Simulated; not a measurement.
**C⁺ in [He] 2s2 2p1: an all-electron calculation**

Wanted: eigenvalues, radial structure and energy terms of the carbon ion C+.

Method: scalar-relativistic Kohn-Sham, PBE, spin-polarised, spherical densities, finite nucleus; open shells are filled with parallel spins first. Code: a radial shooting solver on a logarithmic mesh, Libxc functionals.

## Step 1: What is computed

* element: carbon (Z = 6)
* charge: +1
* electrons: 5
* configuration: [He] 2s2 2p1
* nuclear rms radius: 2.4702 fm

Outer shells as boxes (Hund's rule):

C⁺
```
[He] core
2s [↑↓]
2p [↑ ][  ][  ]
```

## Step 2: The calculation

Settings of this run:

```text
Z 6
configuration [He] 2s2 2p1
relativity scalar-relativistic
functional pbe,pbe
spin polarised
nucleus finite rms 2.4702 fm
c 137.035999084
```

What does the calculation give?

**Answer**, as computed:

| quantity | value |
| --- | --- |
| total energy | -37.38136 hartree |
| exchange-correlation share of it | 12.79 % |
| −T/E | 0.9980 |
| highest occupied level | 2p up, -17.727 eV |
| most extended occupied level | 2p up, <r> = 1.49 bohr |
| radius at density 0.001 e/bohr³ | 3.17 bohr |
| maxima of the radial density | 2 |
| ionisation energy, NIST | 24.383 (exp.) eV |

**Reading.** 2 principal shells are occupied and 2 maxima appear in the radial density. The top level binds by 17.727 eV, 73 % of the NIST ionisation energy of 24.383 eV; the potential of a semilocal functional falls off too fast, so its top eigenvalue is too shallow. Open shells are spherical and high-spin; term and fine-structure splittings are not resolved.

**Sources of the measured values.**

From NIST: ionisation energy of C⁺ 24.3831 eV.

The run behind this took 0.1 s of wall time on one thread (processor not recorded).
